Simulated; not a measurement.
# NaCaHfBiO6: normal modes and further scans

The task, for NaCaHfBiO6: relax the cell, compute the harmonic modes and push the atoms along a low mode and relax.

Computed with an electronic-structure code (DFT PBE, scalar-relativistic, plane waves, PAW, unless a step's input says otherwise).

### Step 1. The system as given

It takes space group F-43m (No. 216, cubic). Conventional cell: a = 8.277 Å, b = 8.277 Å, c = 8.277 Å, α = 90.00°, β = 90.00°, γ = 90.00°. Around Na (site symmetry -43m) lie 12 O at 2.93 Å. Around Ca (site symmetry -43m) lie 12 O at 2.93 Å. Hf (site symmetry -43m) has 6 O at 2.05 Å as nearest neighbours. Bi (site symmetry -43m) has 6 O at 2.09 Å as nearest neighbours. Around O (site symmetry 2mm) lie 1 Hf at 2.05 Å and 1 Bi at 2.09 Å and 2 Na at 2.93 Å and 2 Ca at 2.93 Å.

Coordinates:

```cif
data_structure
_symmetry_space_group_name_H-M 'F-43m'
_symmetry_Int_Tables_number 216
_cell_length_a 8.2773
_cell_length_b 8.2773
_cell_length_c 8.2773
_cell_angle_alpha 90.000
_cell_angle_beta 90.000
_cell_angle_gamma 90.000
_cell_volume 567.11
loop_
_atom_site_label
_atom_site_type_symbol
_atom_site_symmetry_multiplicity
_atom_site_Wyckoff_symbol
_atom_site_fract_x
_atom_site_fract_y
_atom_site_fract_z
_atom_site_occupancy
Na1 Na 4 c 0.25000 0.25000 0.25000 1
Ca1 Ca 4 d 0.25000 0.25000 0.75000 1
Hf1 Hf 4 b 0.50000 0.00000 0.00000 1
Bi1 Bi 4 a 0.00000 0.00000 0.00000 1
O1 O 24 f 0.25245 0.00000 0.00000 1
```

Source of the structure: the Materials Project (structure only).

### Step 2. A first look at the start

input.yaml

```yaml
crystal:
  lattice:
    - [0.0, 4.13864214, 4.13864214]
    - [4.13864214, 0.0, 4.13864214]
    - [4.13864214, 4.13864214, 0.0]
  atoms:
    - { symbol: Na, position: [0.75, 0.75, 0.75] }
    - { symbol: Ca, position: [0.25, 0.25, 0.25] }
    - { symbol: Hf, position: [0.5, 0.5, 0.5] }
    - { symbol: Bi, position: [0.0, 0.0, 0.0] }
    - { symbol: O, position: [0.74755246, 0.25244754, 0.25244754] }
    - { symbol: O, position: [0.25244754, 0.74755246, 0.74755246] }
    - { symbol: O, position: [0.74755246, 0.74755246, 0.25244754] }
    - { symbol: O, position: [0.25244754, 0.25244754, 0.74755246] }
    - { symbol: O, position: [0.25244754, 0.74755246, 0.25244754] }
    - { symbol: O, position: [0.74755246, 0.25244754, 0.74755246] }
basis:
  ecutwfc: 420
kpoints:
  mp_grid: { grid: [4, 4, 4] }
hamiltonian:
  xc: pbe
scf:
  occupations: { method: gaussian, width: 0.1 }
output:
  forces: true
  stress: true
  eigenvalues: true
```

The run is started by

```bash
$ dft run input.yaml --threads 2 --pin off --max-ram 5120MiB --backend cpu --events-out ev --progress --plain --runs-dir out
```

Output, cut to the lines that bear on the results:

```text
[...]
SCF converged after 6 iterations
Free energy (F): -34831.945416 eV
[...]
E sigma→0 (E₀):  -34831.945416 eV
Fermi energy:    8.907811 eV
[...]
--- Forces (eV/Å), atoms counted from 1 ---
  atom   1  Na    -0.00000000     0.00000000     0.00000000
  atom   2  Ca     0.00000000    -0.00000000     0.00000000
  atom   3  Hf     0.00000000    -0.00000000     0.00000000
  atom   4  Bi     0.00000000     0.00000000     0.00000000
  atom   5  O     -0.31406587     0.00000000     0.00000000
  atom   6  O      0.31406587    -0.00000000     0.00000000
  atom   7  O      0.00000000    -0.00000000     0.31406587
  atom   8  O     -0.00000000     0.00000000    -0.31406587
[...]
--- Stress (GPa, compression-positive) ---
       -0.255246       0.000000      -0.000000
        0.000000      -0.255246       0.000000
       -0.000000       0.000000      -0.255246
  P = ⅓ Tr σ = -0.2552 GPa (-2.552 kbar)
--- Band table (eV; the first three rows and the last of 8) ---
[...]
```

Run time: 2.9 s. Hardware: 2 threads of Intel Xeon Platinum 8259CL at 2.50GHz (Skylake/Cascade Lake), shared host; peak memory 0.5 GiB.

From the probe: pressure -0.3 GPa, largest force 0.31 eV/Å, gap on this mesh 1.51 eV. By this gap the next run takes a mesh of 6×6×6 and a smearing of 0.02 eV.

### Step 3. Relaxing cell and atoms

Edit input.yaml of step 2 so:

```diff
@@ -19,3 +19,3 @@
 kpoints:
-  mp_grid: { grid: [4, 4, 4] }
+  mp_grid: { grid: [6, 6, 6] }
 hamiltonian:
@@ -23,3 +23,3 @@
 scf:
-  occupations: { method: gaussian, width: 0.1 }
+  occupations: { method: gaussian, width: 0.02 }
 output:
@@ -28 +28,6 @@
   eigenvalues: true
+relax:
+  adjacent_minimum: "off"
+  f_tol: 0.005
+  max_steps: 80
+  cell: { stress_tol: 0.05 }
```

The run is started by

```bash
$ dft run input.yaml --threads 2 --pin off --max-ram 5120MiB --backend cpu --events-out ev --progress --plain --runs-dir out
```

Output:

```text
Warning: RAYON_NUM_THREADS=2 ignored (pool sized by the plan → 2); use --threads N
Engine: dft, x86_64-unknown-linux-gnu
Pseudopotentials: kind: paw
Pseudopotential: Na, paw, valence charge 9, recommended cutoff 420 eV (normal), Na.paw
Pseudopotential: Ca, paw, valence charge 10, recommended cutoff 420 eV (normal), Ca.paw
Pseudopotential: Hf, paw, valence charge 26, recommended cutoff 420 eV (normal), Hf.paw
Pseudopotential: Bi, paw, valence charge 15, recommended cutoff 420 eV (normal), Bi.paw
Pseudopotential: O, paw, valence charge 6, recommended cutoff 420 eV (normal), O.paw
Functional definition: PBE
  parameter kappa = 0.804
  parameter beta = 0.06672455060314922
  exchange = pbe_x(kappa = kappa, mu = beta*pi^2/3)
  correlation = pbe_c(beta = beta)
Crystal: 10 atoms, lattice volume = 141.776 Å³
Basis set: ecut = 420 eV, 2733 PW (Γ), exchange–correlation on 80×80×80 points (8 copies of the dense FFT grid, shifted against one another)
Bands: 58, of which v1, the nominal top of the filled ones, is band 48 counted from 1 (47 counted from 0)
Symmetry: 24 space group operations
Space group: F-43m (ITA 216), of the structure as read, at distance tolerance 5.2e-5 Å
k-points: 16 of 216 (time reversal used)
Non-local potential: Na, projectors of the file, l = 0: 3, l = 1: 2, l = 2: 1
Non-local potential: Ca, projectors of the file, l = 0: 3, l = 1: 2, l = 2: 2
Non-local potential: Hf, projectors of the file, l = 0: 3, l = 1: 2, l = 2: 2, l = 3: 3
Non-local potential: Bi, projectors of the file, l = 0: 2, l = 1: 2, l = 2: 2, l = 3: 2
Non-local potential: O, projectors of the file, l = 0: 2, l = 1: 2, l = 2: 1
PAW form: soft (Blöchl's): semilocal exchange-correlation on the pseudo side does not see the compensation charge
PAW one-centre angular grid: Na, 110 points (default); XC on 64 Gauss nodes
PAW one-centre angular grid: Ca, 110 points (default); XC on 64 Gauss nodes
PAW one-centre angular grid: Hf, 590 points (default); XC on 64 Gauss nodes
PAW one-centre angular grid: Bi, 590 points (default); XC on 64 Gauss nodes
PAW one-centre angular grid: O, 110 points (default); XC on 64 Gauss nodes
Initial density: superposition of atomic densities (neutral atoms: chi_scale 0, normalization atom), corrected by the library's trained network
Initial wavefunctions: pseudopotential atomic-orbital guess
Functional: x = pbe(κ = 0.804, μ = 0.2195149727645171), c = pbe(β = 0.06672455060314922)
SCF iter   1: F=—  HF=-34831.942887 eV  |F-HF|=—  |Δ(HF+E_count)|=         —  Δρ=2.15e-3  dr2=4.36e-3  ethr=1.77e-3  ⟨swp⟩=7.5  Hψ=3799  notcnv=0  defer=5
preconditioner: auto → Resta (q_TF=auto, 2.557 Å⁻¹)  ε∞=3.9  [insulator: Δε(μ)=1.515 eV  Ē_g=17.406 eV  σ=0.020 eV  W_gap=1.00  n_scr=50 (ndim 8)  ℏωp=29.6 eV  f_vac=0.061  D(μ)=0.00/eV (n_scr^D=0)  ε∞_Penn≈3.9]
SCF iter   2: F=—  HF=-34831.946030 eV  |F-HF|=—  |Δ(HF+E_count)|=   3.14e-3  Δρ=9.91e-4  dr2=6.72e-4  ethr=4.55e-6  ⟨swp⟩=2.9  Hψ=1905  notcnv=0  defer=41
SCF iter   3: F=—  HF=-34831.946485 eV  |F-HF|=—  |Δ(HF+E_count)|=   4.55e-4  Δρ=2.68e-4  dr2=6.12e-5  ethr=7.00e-7  ⟨swp⟩=2.9  Hψ=1883  notcnv=0  defer=41
SCF iter   4: F=—  HF=-34831.946562 eV  |F-HF|=—  |Δ(HF+E_count)|=   7.66e-5  Δρ=1.07e-4  dr2=1.13e-5  ethr=6.37e-8  ⟨swp⟩=2.0  Hψ=1594  notcnv=0  defer=41
SCF iter   5: F=—  HF=-34831.946568 eV  |F-HF|=—  |Δ(HF+E_count)|=   6.96e-6  Δρ=4.07e-5  dr2=1.60e-6  ethr=1.17e-8  ⟨swp⟩=2.0  Hψ=1270  notcnv=0  defer=41
SCF iter   6: F=—  HF=-34831.946569 eV  |F-HF|=—  |Δ(HF+E_count)|=   6.95e-7  Δρ=1.38e-5  dr2=1.98e-7  ethr=1.67e-9  ⟨swp⟩=2.1  Hψ=1647  notcnv=0  defer=41
SCF iter   7: F=-34831.946569 eV  HF=-34831.946569 eV  |F-HF|=2.18e-9  |Δ(HF+E_count)|=   6.31e-8  Δρ=4.67e-6  dr2=2.52e-8  ethr=1.04e-10  ⟨swp⟩=9.8  Hψ=3609  notcnv=0
SCF 1 converged in 7 iterations: F = -34831.946569 eV  dr2 = 2.52e-8
relax step   1: F+E_penalty+E_count = -34831.94656923 eV  Δ(F+E_penalty+E_count) = +0.000e0 eV  max|allowed force component| = 3.108e-1 eV/Å  Δτ_max = 0.0000 Å  P = -0.244 GPa  Ω = 141.776 Å³  (7 SCF iters, dr2 threshold 1.00e-7 eV, accepted)
Crystal: 10 atoms, lattice volume = 141.346 Å³
Initial density: handed on by an earlier stage of this run
Initial wavefunctions: those handed on with the density
iter 1 solved again at ethr=1.79e-6 eV; its pass at ethr=3.10e-3 eV (dr2=1.72e-3 eV) is discarded
SCF iter   1: F=—  HF=-34831.955952 eV  |F-HF|=—  |Δ(HF+E_count)|=         —  Δρ=1.65e-3  dr2=1.65e-3  ethr=1.79e-6  ⟨swp⟩=3.1  Hψ=3451  notcnv=0
preconditioner: auto → Resta (q_TF=auto, 2.558 Å⁻¹)  ε∞=3.9  [insulator: Δε(μ)=1.682 eV  Ē_g=17.427 eV  σ=0.020 eV  W_gap=1.00  n_scr=50 (ndim 8)  ℏωp=29.6 eV  f_vac=0.060  D(μ)=0.00/eV (n_scr^D=0)  ε∞_Penn≈3.9]
SCF iter   2: F=—  HF=-34831.955694 eV  |F-HF|=—  |Δ(HF+E_count)|=   2.58e-4  Δρ=6.96e-4  dr2=1.40e-4  ethr=1.72e-6  ⟨swp⟩=2.0  Hψ=1423  notcnv=0
SCF iter   3: F=—  HF=-34831.955774 eV  |F-HF|=—  |Δ(HF+E_count)|=   8.03e-5  Δρ=3.47e-4  dr2=3.98e-5  ethr=1.46e-7  ⟨swp⟩=3.0  Hψ=1846  notcnv=0
SCF iter   4: F=—  HF=-34831.955782 eV  |F-HF|=—  |Δ(HF+E_count)|=   7.83e-6  Δρ=3.51e-5  dr2=1.62e-6  ethr=4.15e-8  ⟨swp⟩=2.2  Hψ=1320  notcnv=0
SCF iter   5: F=-34831.955781 eV  HF=-34831.955781 eV  |F-HF|=1.90e-7  |Δ(HF+E_count)|=   1.02e-6  Δρ=2.02e-5  dr2=4.30e-7  ethr=1.04e-9  ⟨swp⟩=7.6  Hψ=4250  notcnv=0
SCF 2 converged in 5 iterations: F = -34831.955781 eV  dr2 = 4.30e-7
relax step   2: F+E_penalty+E_count = -34831.95578076 eV  Δ(F+E_penalty+E_count) = -9.212e-3 eV  max|allowed force component| = 6.097e-2 eV/Å  Δτ_max = 0.0100 Å  P = +0.056 GPa  Ω = 141.346 Å³  energy of the carried Pulay correction = +1.420e-3 eV  (5 SCF iters, dr2 threshold 1.00e-6 eV, accepted)
Crystal: 10 atoms, lattice volume = 141.424 Å³
iter 1 solved again at ethr=4.83e-8 eV; its pass at ethr=3.10e-3 eV (dr2=4.64e-5 eV) is discarded
SCF iter   1: F=—  HF=-34831.955773 eV  |F-HF|=—  |Δ(HF+E_count)|=         —  Δρ=2.80e-4  dr2=4.44e-5  ethr=4.83e-8  ⟨swp⟩=2.4  Hψ=3480  notcnv=0
preconditioner: auto → Resta (q_TF=auto, 2.558 Å⁻¹)  ε∞=3.9  [insulator: Δε(μ)=1.646 eV  Ē_g=17.426 eV  σ=0.020 eV  W_gap=1.00  n_scr=50 (ndim 8)  ℏωp=29.6 eV  f_vac=0.061  D(μ)=0.00/eV (n_scr^D=0)  ε∞_Penn≈3.9]
SCF iter   2: F=—  HF=-34831.955833 eV  |F-HF|=—  |Δ(HF+E_count)|=   5.98e-5  Δρ=1.18e-4  dr2=3.28e-6  ethr=4.62e-8  ⟨swp⟩=2.0  Hψ=1408  notcnv=0
SCF iter   3: F=—  HF=-34831.955834 eV  |F-HF|=—  |Δ(HF+E_count)|=   5.01e-7  Δρ=5.82e-5  dr2=8.16e-7  ethr=3.41e-9  ⟨swp⟩=2.9  Hψ=1783  notcnv=0
SCF iter   4: F=-34831.955834 eV  HF=-34831.955834 eV  |F-HF|=6.48e-8  |Δ(HF+E_count)|=   2.65e-7  Δρ=5.77e-6  dr2=2.31e-8  ethr=2.42e-10  ⟨swp⟩=8.6  Hψ=4190  notcnv=0
SCF 3 converged in 4 iterations: F = -34831.955834 eV  dr2 = 2.31e-8
relax step   3: F+E_penalty+E_count = -34831.95583386 eV  Δ(F+E_penalty+E_count) = -5.310e-5 eV  max|allowed force component| = 5.307e-4 eV/Å  Δτ_max = 0.0016 Å  P = -0.006 GPa  Ω = 141.424 Å³  energy of the carried Pulay correction = +1.164e-3 eV  (4 SCF iters, dr2 threshold 2.32e-7 eV, accepted)
Initial wavefunctions: pseudopotential atomic-orbital guess (no wavefunctions were taken with the density)
iter 1 solved again at ethr=9.92e-8 eV; its pass at ethr=3.10e-3 eV (dr2=9.53e-5 eV) is discarded
SCF iter   1: F=—  HF=-34831.955032 eV  |F-HF|=—  |Δ(HF+E_count)|=         —  Δρ=1.39e-5  dr2=5.01e-8  ethr=9.92e-8  ⟨swp⟩=3.8  Hψ=6640  notcnv=0
preconditioner: auto → Resta (q_TF=auto, 2.558 Å⁻¹)  ε∞=3.9  [insulator: Δε(μ)=1.647 eV  Ē_g=17.426 eV  σ=0.020 eV  W_gap=1.00  n_scr=50 (ndim 8)  ℏωp=29.6 eV  f_vac=0.061  D(μ)=0.00/eV (n_scr^D=0)  ε∞_Penn≈3.9]
SCF iter   2: F=—  HF=-34831.955100 eV  |F-HF|=—  |Δ(HF+E_count)|=   6.83e-5  Δρ=6.99e-6  dr2=1.59e-8  ethr=5.22e-11  ⟨swp⟩=3.4  Hψ=2326  notcnv=0
SCF iter   3: F=—  HF=-34831.955100 eV  |F-HF|=—  |Δ(HF+E_count)|=   1.75e-8  Δρ=3.51e-6  dr2=4.34e-9  ethr=1.66e-11  ⟨swp⟩=2.0  Hψ=1555  notcnv=0
SCF iter   4: F=—  HF=-34831.955100 eV  |F-HF|=—  |Δ(HF+E_count)|=   6.24e-9  Δρ=4.58e-7  dr2=3.13e-10  ethr=4.53e-12  ⟨swp⟩=2.0  Hψ=1424  notcnv=0
SCF iter   5: F=-34831.955100 eV  HF=-34831.955100 eV  |F-HF|=2.91e-11  |Δ(HF+E_count)|=  8.00e-11  Δρ=2.04e-7  dr2=4.35e-11  ethr=1.00e-12  ⟨swp⟩=5.1  Hψ=3327  notcnv=0
SCF 4 converged in 5 iterations: F = -34831.955100 eV  dr2 = 4.35e-11
relax step   4: F+E_penalty+E_count = -34831.95509988 eV  Δ(F+E_penalty+E_count) = +7.340e-4 eV  max|allowed force component| = 4.925e-4 eV/Å  Δτ_max = 0.0000 Å  P = -0.020 GPa  Ω = 141.424 Å³  stress off target by 2.05e-2 GPa  SCF on the basis re-selected at this cell (its energy is not comparable with the rows above)  (5 SCF iters)
basis re-selected at this cell: Δ(F+E_penalty+E_count) = +7.340e-4 eV, ΔP = -0.014 GPa vs the last step (what re-selecting the basis moved, of the pressure what is left beyond the Pulay correction that the steps carried, after the strain that the cell walked since its last selection, with what the two solves' SCF thresholds leave and, on support functions, any second-order correction that the steps lacked; it is no measure of the basis error at this ecutwfc). This SCF's stress stands 2.05e-2 GPa from its target on what of the cell is left free (relax.cell.stress_tol is 5.00e-2 GPa) and its largest allowed force component is 4.92e-4 eV/Å (relax.f_tol is 5.00e-3 eV/Å): within both
SCF converged after 5 iterations
Free energy (F): -34831.955100 eV
Harris-Foulkes:  -34831.955100 eV  (|F-HF|=2.91e-11)
Internal energy: -34831.955100 eV  (E = F + TS)
E sigma→0 (E₀):  -34831.955100 eV
Fermi energy:    9.006839 eV
--- Per-component energies (eV) ---
  E_band       = -589.950421
  E_kinetic    = 2169.622136
  E_local      = -12453.646631  (includes V_loc(G=0)·N_el)
  E_nonlocal   = -203.712816
  E_hartree    = 5141.728759
  E_xc         = -1065.839148
  E_vxc        = -1191.648513  (∫ρ·V_xc dr)
  E_paw        = -19670.413734  (= ΣΔE_a)
  E_vpaw       = 805.963407  (= ΣTr[D̂ρ^β])
  E_aug_tail   = 0.014523  (compensation charges beyond the density's cutoff)
  E_ewald      = -8749.708188
  E_smearing   = -0.000000  (= −TS)
  E_closure    = 0.000000  (closes the sum)
  Σ components = -34831.955100   (vs F -34831.955100, Δ=0.00e0)
--- Forces (eV/Å), atoms counted from 1 ---
  atom   1  Na     0.00000000     0.00000000     0.00000000
  atom   2  Ca     0.00000000    -0.00000000    -0.00000000
  atom   3  Hf    -0.00000000    -0.00000000    -0.00000000
  atom   4  Bi     0.00000000     0.00000000     0.00000000
  atom   5  O     -0.00049249    -0.00000000    -0.00000000
  atom   6  O      0.00049249     0.00000000     0.00000000
  atom   7  O      0.00000000     0.00000000     0.00049249
  atom   8  O     -0.00000000    -0.00000000    -0.00049249
  atom   9  O     -0.00000000    -0.00049249     0.00000000
  atom  10  O      0.00000000     0.00049249    -0.00000000
  max |Σ_I F_I| component: 1.17e-17 eV/Å
--- Stress (GPa, compression-positive) ---
       -0.020462      -0.000000      -0.000000
       -0.000000      -0.020462      -0.000000
       -0.000000       0.000000      -0.020462
  P = ⅓ Tr σ = -0.0205 GPa (-0.205 kbar)
--- Band table (eV; the first three rows and the last of 16) ---
  k-point 0: bands = ["-51.9177", "-41.9348", "-31.9565", "-20.7947", "-20.7947", "-20.7947", "-14.0208", "-14.0208", "-13.8482", "-13.8482", "-13.8482", "-13.4935", "-13.4935", "-13.4935", "-12.8982", "-12.8982", "-12.8982", "-9.8314", "-8.0512", "-8.0512", "-8.0512", "-7.4810", "-7.4810", "-1.7516", "-1.7516", "-1.7516", "-1.7474", "-1.7469", "-1.7469", "-1.7469", "-1.0945", "4.2881", "4.2881", "4.2881", "4.9280", "4.9280", "4.9280", "5.5122", "5.5122", "7.2174", "7.2174", "7.2174", "7.2647", "7.2647", "7.2647", "8.1832", "8.1832", "8.1832", "9.8370", "12.8156", "12.8617", "12.8617", "12.8617", "13.2481", "13.2481", "14.4640", "14.4640", "14.4640"]
  k-point 1: bands = ["-51.9177", "-41.9348", "-31.9565", "-20.7951", "-20.7949", "-20.7949", "-14.0183", "-14.0183", "-13.8484", "-13.8479", "-13.8479", "-13.4932", "-13.4932", "-13.4926", "-12.9050", "-12.8992", "-12.8992", "-9.7419", "-8.1820", "-8.1754", "-8.1754", "-7.3391", "-7.3391", "-1.7972", "-1.7473", "-1.7472", "-1.7472", "-1.7469", "-1.7468", "-1.7468", "-0.8382", "3.9774", "3.9774", "4.0075", "4.9817", "5.0161", "5.0161", "5.8466", "5.8466", "6.8367", "7.0410", "7.0410", "7.2716", "7.3422", "7.3422", "8.0419", "8.0419", "8.1166", "10.3287", "12.9298", "12.9901", "12.9901", "13.1119", "13.3838", "13.3838", "14.4252", "14.5152", "14.5152"]
  k-point 2: bands = ["-51.9177", "-41.9348", "-31.9565", "-20.7959", "-20.7951", "-20.7951", "-14.0132", "-14.0132", "-13.8488", "-13.8473", "-13.8473", "-13.4926", "-13.4926", "-13.4906", "-12.9180", "-12.9011", "-12.9011", "-9.5105", "-8.4909", "-8.3426", "-8.3426", "-7.1361", "-7.1361", "-1.8445", "-1.7474", "-1.7474", "-1.7473", "-1.7468", "-1.7369", "-1.7369", "-0.3125", "3.4312", "3.5592", "3.5592", "5.0943", "5.2589", "5.2589", "6.1627", "6.2383", "6.2383", "6.7571", "6.7571", "7.4173", "7.4790", "7.4790", "7.7474", "7.7474", "7.9453", "11.1429", "13.0667", "13.1248", "13.1248", "13.6132", "13.7854", "13.7854", "14.4852", "14.6081", "14.6081"]
  k-point 15: bands = ["-51.9177", "-41.9348", "-31.9564", "-20.7957", "-20.7955", "-20.7951", "-14.0303", "-14.0153", "-13.8480", "-13.8480", "-13.8467", "-13.4921", "-13.4912", "-13.4887", "-12.9207", "-12.9102", "-12.9076", "-9.5018", "-8.4253", "-8.0823", "-8.0547", "-7.6703", "-7.2410", "-1.7832", "-1.7592", "-1.7569", "-1.7474", "-1.7474", "-1.7472", "-1.7471", "-0.6317", "3.5494", "4.4655", "4.5967", "4.9707", "5.4006", "5.5248", "5.9391", "6.1963", "6.2873", "6.4818", "6.5860", "6.7144", "6.8822", "7.1056", "7.1166", "7.4060", "7.9665", "10.3418", "13.5366", "13.6661", "13.8712", "14.0052", "14.1807", "14.2423", "14.6172", "14.7263", "15.5597"]
--- Relaxed structure (3 steps of the walk, 3 accepted, 1 SCFs on fresh bases) ---
  F+E_penalty+E_count = -34831.95509988 eV   max|allowed force component| = 4.925e-4 eV/Å   (the final SCF, on the basis selected at the relaxed cell)
  cell:  # Å, volume = 141.4237 Å³
    - [-2.2674405546385374e-33, 4.135207936496502, 4.135207936496502]
    - [4.135207936496502, 6.114446439474708e-34, 4.135207936496502]
    - [4.135207936496502, 4.135207936496502, 2.0636256733227137e-33]
  atoms:
    - { symbol: Na, position: [0.75, 0.75, 0.75] }
    - { symbol: Ca, position: [0.25, 0.25, 0.25] }
    - { symbol: Hf, position: [0.5, 0.5, 0.5] }
    - { symbol: Bi, position: [-1.8657446336251347e-34, 7.335174147140492e-20, -1.5718230315300962e-20] }
    - { symbol: O, position: [0.748560580934388, 0.2514394190656119, 0.25143941906561196] }
    - { symbol: O, position: [0.25143941906561207, 0.7485605809343879, 0.748560580934388] }
    - { symbol: O, position: [0.7485605809343879, 0.7485605809343879, 0.25143941906561207] }
    - { symbol: O, position: [0.2514394190656119, 0.2514394190656119, 0.748560580934388] }
    - { symbol: O, position: [0.2514394190656119, 0.748560580934388, 0.25143941906561196] }
    - { symbol: O, position: [0.7485605809343879, 0.25143941906561207, 0.748560580934388] }
```

It took 22 s on 2 threads of Intel Xeon Platinum 8259CL at 2.50GHz (Skylake/Cascade Lake), shared host; peak memory 0.57 GiB.

The steps of the relaxation:

| step | E - E(step 1) (eV/cell) | largest force component (eV/Å) | pressure (GPa) | volume (Å³) |
| --- | --- | --- | --- | --- |
| 1 | 0.0000 | 0.3108 | -0.24 | 141.78 |
| 2 | -0.0092 | 0.0610 | 0.06 | 141.35 |
| 3 | -0.0093 | 0.0005 | -0.01 | 141.42 |
| 4 | -0.0085 | 0.0005 | -0.02 | 141.42 |

Step 1 is the start. Step 4 repeats the geometry before it on a plane-wave basis chosen anew for that cell, so its energy need not be comparable with the rows above.

Lengths and angles in the start's conventional setting:

|  | before | after | change |
| --- | --- | --- | --- |
| a (Å) | 8.277 | 8.270 | -0.1 % |
| b (Å) | 8.277 | 8.270 | -0.1 % |
| c (Å) | 8.277 | 8.270 | -0.1 % |
| volume (Å³/atom) | 14.18 | 14.14 | -0.2 % |
| shortest distance (Å) | 2.049 | 2.056 | +0.3 % |
| space group (0.01 Å) | F-43m | F-43m | same |

The run keeps the 24 symmetry operations of the start, so it could not have lowered the symmetry.

(Continued in part 2 of 3.)
